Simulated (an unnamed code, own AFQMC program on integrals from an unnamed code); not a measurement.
# The iridium atom (quartet): quantum Monte Carlo beside coupled cluster, def2-TZVPP

Aim: compute the iridium atom (quartet) with auxiliary-field quantum Monte Carlo on the same integrals as coupled cluster, and set the energies side by side.

The runs use the unnamed code, Gaussian basis, and an in-house AFQMC program on its integrals; all values are calculated; def2-TZVPP, frozen cores.

Plan: CCSD(T) on UHF; CCSDT(Q) on UHF; PBE (unrestricted); r2SCAN (unrestricted); PBE0 (unrestricted); B3LYP (unrestricted); wB97M-V (unrestricted); B2PLYP (unrestricted); Phaseless AFQMC, CISD trial on UHF; Phaseless AFQMC, single-determinant trial on UHF; Free-projection AFQMC, CISD trial on UHF.

**1. The atom**

A free atom, in its lowest state of this spin that the program finds. No spin-orbit coupling is included. Elements past krypton take def2 core potentials.

1 atom, charge 0, spin multiplicity 4.

**2. CCSD(T) on UHF**

File in.yaml:

```yaml
crystal:
  periodic: [false, false, false]
  atoms:
    - {symbol: Ir, position_ang: [0.000000, 0.000000, 0.000000]}
basis:
  gaussian: {orbitals: def2-TZVPP}
magnetization: {spin_polarized: true, initial_magnetization: 3}
correlation: {method: ccsd_t, electrons: outside_noble_gas, hamiltonian_folder: ham}
```

On the command line:

```sh
$ dft run in.yaml --threads 1 --pin off --events-out ev --progress --plain --max-ram 16896MiB --backend cuda --devices 0, --max-vram 18GiB
```

Output, shortened:

```text
Functional definition: HF
  name "HF"
  cite "Fock, Z. Phys. 61, 126 (1930) doi:10.1007/BF01340294"
  parent pbe
[...]
369 factors; integrals over basis functions are off by at most 2.4e-4 eV
[...]
mean field -2814.90159111 eV, -103.4457254646 hartree, gradient 2.7e-6 eV, S^2 3.768267; 19 other end points of the search recorded, 0 dependent functions left out
determinant -2814.90159111 eV, -103.4457254646 hartree, with singles and doubles -2821.07846097 eV, -103.6727212450 hartree
determinant -2814.72197717 eV, -103.4391247738 hartree, with singles and doubles -2821.04407316 eV, -103.6714575163 hartree
determinant -2814.60933909 eV, -103.4349854006 hartree, with singles and doubles -2820.88381466 eV, -103.6655681251 hartree
determinant -2814.46670653 eV, -103.4297437511 hartree, with singles and doubles -2820.85912276 eV, -103.6646607145 hartree
determinant -2813.70246909 eV, -103.4016585430 hartree, with singles and doubles -2820.18686715 eV, -103.6399557764 hartree
determinant -2813.58632926 eV, -103.3973904830 hartree, with singles and doubles -2820.19721682 eV, -103.6403361200 hartree
determinant -2814.90159111 eV, -103.4457254646 hartree, with singles and doubles -2821.07847570 eV, -103.6727217864 hartree
determinant -2814.72197717 eV, -103.4391247738 hartree, with singles and doubles -2821.04427101 eV, -103.6714647873 hartree
determinant -2814.60933909 eV, -103.4349854006 hartree, with singles and doubles -2820.88441307 eV, -103.6655901162 hartree
determinant -2814.46670653 eV, -103.4297437511 hartree, with singles and doubles -2820.86098406 eV, -103.6647291160 hartree
4 core orbitals not correlated: weight in the atoms' cores, before any rotation towards them, 0.999 or more for the frozen orbitals, at most 0.000 for the correlated occupied ones
reference -2814.90159111 eV, -103.4457254646 hartree; 6, 3 occupied and 46, 49 virtual orbitals, 369 factors
second order -6.20652715 eV of doubles, -0.00000000 eV of singles
cycle   1  -6.17688458 eV  change    4.0e-9 eV  update   2.5e-7
perturbative correction -0.24443611 eV, -0.0089828614 hartree
Total energy: -2821.32291181 eV, -103.6817046476 hartree
```

Wall time 8 s (1 × NVIDIA H100 80GB HBM3 with 1 thread of AMD EPYC 7R13 (Zen 3), shared host).

From the report: ⟨S²⟩ of the determinant 3.768 (pure quartet: 3.75); correlation -6.4213 eV; T1 0.017; largest double amplitude 0.07.

This run also writes the integrals to the folder ham.

**3. CCSDT(Q) on UHF**

File in.yaml:

```yaml
crystal:
  periodic: [false, false, false]
  atoms:
    - {symbol: Ir, position_ang: [0.000000, 0.000000, 0.000000]}
basis:
  gaussian: {orbitals: def2-TZVPP}
magnetization: {spin_polarized: true, initial_magnetization: 3}
correlation: {method: ccsdt_q, electrons: outside_noble_gas}
```

Same command.

Output, shortened:

```text
Functional definition: HF
  name "HF"
  cite "Fock, Z. Phys. 61, 126 (1930) doi:10.1007/BF01340294"
  parent pbe
[...]
600 factors; integrals over basis functions are off by at most 2.6e-8 eV
[...]
mean field -2814.90159171 eV, -103.4457254866 hartree, gradient 2.8e-6 eV, S^2 3.768267; 19 other end points of the search recorded, 0 dependent functions left out
determinant -2814.90159171 eV, -103.4457254866 hartree, with singles and doubles -2821.07845469 eV, -103.6727210143 hartree
determinant -2814.72197754 eV, -103.4391247873 hartree, with singles and doubles -2821.04406929 eV, -103.6714573739 hartree
determinant -2814.60933979 eV, -103.4349854265 hartree, with singles and doubles -2820.88380836 eV, -103.6655678933 hartree
determinant -2814.46670699 eV, -103.4297437680 hartree, with singles and doubles -2820.85911846 eV, -103.6646605564 hartree
[...]
determinant -2814.72197754 eV, -103.4391247873 hartree, with singles and doubles -2821.04426689 eV, -103.6714646357 hartree
determinant -2814.60933979 eV, -103.4349854265 hartree, with singles and doubles -2820.88440688 eV, -103.6655898888 hartree
determinant -2814.46670699 eV, -103.4297437680 hartree, with singles and doubles -2820.86097988 eV, -103.6647289624 hartree
4 core orbitals not correlated: weight in the atoms' cores, before any rotation towards them, 0.999 or more for the frozen orbitals, at most 0.000 for the correlated occupied ones
reference -2814.90159171 eV, -103.4457254866 hartree; 6, 3 occupied and 46, 49 virtual orbitals, 600 factors
second order -6.20652454 eV of doubles, -0.00000000 eV of singles
cycle   1  -6.04138043 eV  change    1.7e-1 eV  update   7.3e-2
[...]
cycle  15  -6.42094898 eV  change   -1.3e-8 eV  update   9.3e-7
perturbative correction -0.00887431 eV, -0.0003261247 hartree
Total energy: -2821.33141500 eV, -103.6820171341 hartree
```

Wall time 9 s (1 × NVIDIA H100 80GB HBM3 with 1 thread of AMD EPYC 7R13 (Zen 3), shared host).

From the report: ⟨S²⟩ of the determinant 3.768 (pure quartet: 3.75); correlation -6.4298 eV; T1 0.017; largest double amplitude 0.07.

**4. PBE (unrestricted)**

in.yaml, as its differences from that of step 3:

```diff
@@ -7,2 +7,3 @@
 magnetization: {spin_polarized: true, initial_magnetization: 3}
-correlation: {method: ccsdt_q, electrons: outside_noble_gas}
+hamiltonian: {xc: {name: PBE}}
+output: {orbitals: {seedname: orbitals}}
```

On the command line:

```sh
$ dft run in.yaml --threads 1 --pin off --events-out ev --progress --plain --max-ram 5632MiB --backend cpu
```

Output, shortened:

```text
Functional definition: PBE
  name "PBE"
  cite "Perdew, Burke & Ernzerhof, Phys. Rev. Lett. 77, 3865 (1996) doi:10.1103/PhysRevLett.77.3865"
  parent pbe
[...]
352 factors; their error is unknown
[...]
mean field -2837.46998660 eV, -104.2750987013 hartree, gradient 1.1e-6 eV, S^2 3.751050; 14 other end points of the search recorded, 0 dependent functions left out
reference -2837.47001330 eV, -104.2750996825 hartree; 10, 7 occupied and 46, 49 virtual orbitals, 352 factors
Total energy: -2837.47001330 eV, -104.2750996825 hartree
```

Run time: 19 s. Hardware: 1 thread of AMD EPYC 7R13 (Zen 3), shared host.

From the report: ⟨S²⟩ of the determinant 3.751 (pure quartet: 3.75).

**5. r2SCAN (unrestricted)**

in.yaml, as its differences from that of step 4:

```diff
@@ -7,3 +7,2 @@
 magnetization: {spin_polarized: true, initial_magnetization: 3}
-hamiltonian: {xc: {name: PBE}}
-output: {orbitals: {seedname: orbitals}}
+hamiltonian: {xc: {name: r2SCAN}}
```

Same command.

Output, shortened:

```text
Functional definition: r2SCAN
  name "r2SCAN"
  cite "Furness, Kaplan, Ning, Perdew & Sun, J. Phys. Chem. Lett. 11, 8208 (2020) doi:10.1021/acs.jpclett.0c02405"
  cite "Furness, Kaplan, Ning, Perdew & Sun, J. Phys. Chem. Lett. 11, 9248 (2020) doi:10.1021/acs.jpclett.0c03077"
  parent r2scan
[...]
352 factors; their error is unknown
[...]
mean field -2837.65784686 eV, -104.2820024384 hartree, gradient 3.7e-6 eV, S^2 3.753689; 15 other end points of the search recorded, 0 dependent functions left out
reference -2837.65785988 eV, -104.2820029169 hartree; 10, 7 occupied and 46, 49 virtual orbitals, 352 factors
Total energy: -2837.65785988 eV, -104.2820029169 hartree
```

Run time: 30 s. Hardware: 1 thread of AMD EPYC 7R13 (Zen 3), shared host.

From the report: ⟨S²⟩ of the determinant 3.754 (pure quartet: 3.75).

**6. PBE0 (unrestricted)**

in.yaml, as its differences from that of step 5:

```diff
@@ -7,2 +7,3 @@
 magnetization: {spin_polarized: true, initial_magnetization: 3}
-hamiltonian: {xc: {name: r2SCAN}}
+hamiltonian: {xc: {name: PBE0}}
+output: {orbitals: {seedname: orbitals}}
```

The command is unchanged.

Output:

```text
Functional definition: PBE0
  name "PBE0"
  cite "Adamo & Barone, J. Chem. Phys. 110, 6158 (1999) doi:10.1063/1.478522"
  cite "Perdew, Burke & Ernzerhof, Phys. Rev. Lett. 77, 3865 (1996) doi:10.1103/PhysRevLett.77.3865"
  parent pbe
  parameter a = 0.25
  parameter kappa = 0.804
  parameter beta = 0.06672455060314922
  exchange = (1 - a)*pbe_x(kappa = kappa, mu = beta*pi^2/3) + a*exact_x
  correlation = pbe_c(beta = beta)
400 factors; their error is unknown
mean field evaluation 1: about -2834.8036 eV, gradient 1.8e1 eV
mean field evaluation 2: about -2834.5064 eV, gradient 2.1e1 eV
mean field evaluation 4: about -2836.0898 eV, gradient 9.0e-1 eV
mean field evaluation 8: about -2836.2081 eV, gradient 3.4e-1 eV
mean field evaluation 16: about -2836.2227 eV, gradient 1.5e-3 eV
mean field evaluation 32: about -2836.1977 eV, gradient 2.0e0 eV
mean field -2836.22274840 eV, -104.2292635429 hartree, gradient 7.0e-6 eV, S^2 3.751052; 6 other end points of the search recorded, 0 dependent functions left out
reference -2836.22277178 eV, -104.2292644021 hartree; 10, 7 occupied and 46, 49 virtual orbitals, 400 factors
Total energy: -2836.22277178 eV, -104.2292644021 hartree
```

Wall time 2.4 s (1 thread of AMD EPYC 7R13 (Zen 3), shared host).

From the report: ⟨S²⟩ of the determinant 3.751 (pure quartet: 3.75).

**7. B3LYP (unrestricted)**

in.yaml, as its differences from that of step 6:

```diff
@@ -7,3 +7,2 @@
 magnetization: {spin_polarized: true, initial_magnetization: 3}
-hamiltonian: {xc: {name: PBE0}}
-output: {orbitals: {seedname: orbitals}}
+hamiltonian: {xc: {name: B3LYP}}
```

Launched as before.

Output, shortened:

```text
Functional definition: B3LYP
  name "B3LYP"
  cite "Stephens, Devlin, Chabalowski & Frisch, J. Phys. Chem. 98, 11623 (1994) doi:10.1021/j100096a001"
  cite "Becke, Phys. Rev. A 38, 3098 (1988) doi:10.1103/PhysRevA.38.3098"
  cite "Lee, Yang & Parr, Phys. Rev. B 37, 785 (1988) doi:10.1103/PhysRevB.37.785"
  cite "Vosko, Wilk & Nusair, Can. J. Phys. 58, 1200 (1980) doi:10.1139/p80-159"
[...]
392 factors; their error is unknown
[...]
mean field -2837.56344716 eV, -104.2785333137 hartree, gradient 8.1e-6 eV, S^2 3.750990; 10 other end points of the search recorded, 0 dependent functions left out
reference -2837.56359768 eV, -104.2785388451 hartree; 10, 7 occupied and 46, 49 virtual orbitals, 392 factors
Total energy: -2837.56359768 eV, -104.2785388451 hartree
```

It took 6.5 s on 1 thread of AMD EPYC 7R13 (Zen 3), shared host.

From the report: ⟨S²⟩ of the determinant 3.751 (pure quartet: 3.75).

**8. wB97M-V (unrestricted)**

in.yaml, as its differences from that of step 7:

```diff
@@ -7,2 +7,3 @@
 magnetization: {spin_polarized: true, initial_magnetization: 3}
-hamiltonian: {xc: {name: B3LYP}}
+hamiltonian: {xc: {name: wB97M-V}}
+output: {orbitals: {seedname: orbitals}}
```

The command is unchanged.

Output, shortened:

```text
Functional definition: wB97M-V
  name "wB97M-V"
  cite "Mardirossian & Head-Gordon, J. Chem. Phys. 144, 214110 (2016) doi:10.1063/1.4952647"
  cite "Becke, J. Chem. Phys. 107, 8554 (1997) doi:10.1063/1.475007"
  cite "Vydrov & Van Voorhis, J. Chem. Phys. 133, 244103 (2010) doi:10.1063/1.3521275"
  # Of w^i u^j: cxij and so on, Table III.
[...]
  gx(w, u) = 1 - cx + cx01*u + cx10*w
  gss(w, u) = css00 + css04*u^4 + css10*w + css20*w^2 + css43*w^4*u^3
  gos(w, u) = cos00 + cos10*w + (cos20 + cos21*u)*w^2 + (cos60 + cos61*u)*w^6
[...]
      + integral(e_c_pw_mod_opposite_spin*gos(b97_w_opposite, b97_u_opposite)) + vv10(b, c)
379 factors; their error is unknown
68 factors; integrals over basis functions are off by at most 1.5e-4 eV
[...]
mean field -2833.83165854 eV, -104.1413926114 hartree, gradient 3.7e-6 eV, S^2 3.756489; 6 other end points of the search recorded, 0 dependent functions left out
reference -2833.83168656 eV, -104.1413936408 hartree; 10, 7 occupied and 46, 49 virtual orbitals, 379 factors
Total energy: -2833.83168656 eV, -104.1413936408 hartree
```

It took 11 s on 1 thread of AMD EPYC 7R13 (Zen 3), shared host.

From the report: ⟨S²⟩ of the determinant 3.756 (pure quartet: 3.75).

(Continued in part 2 of 2.)
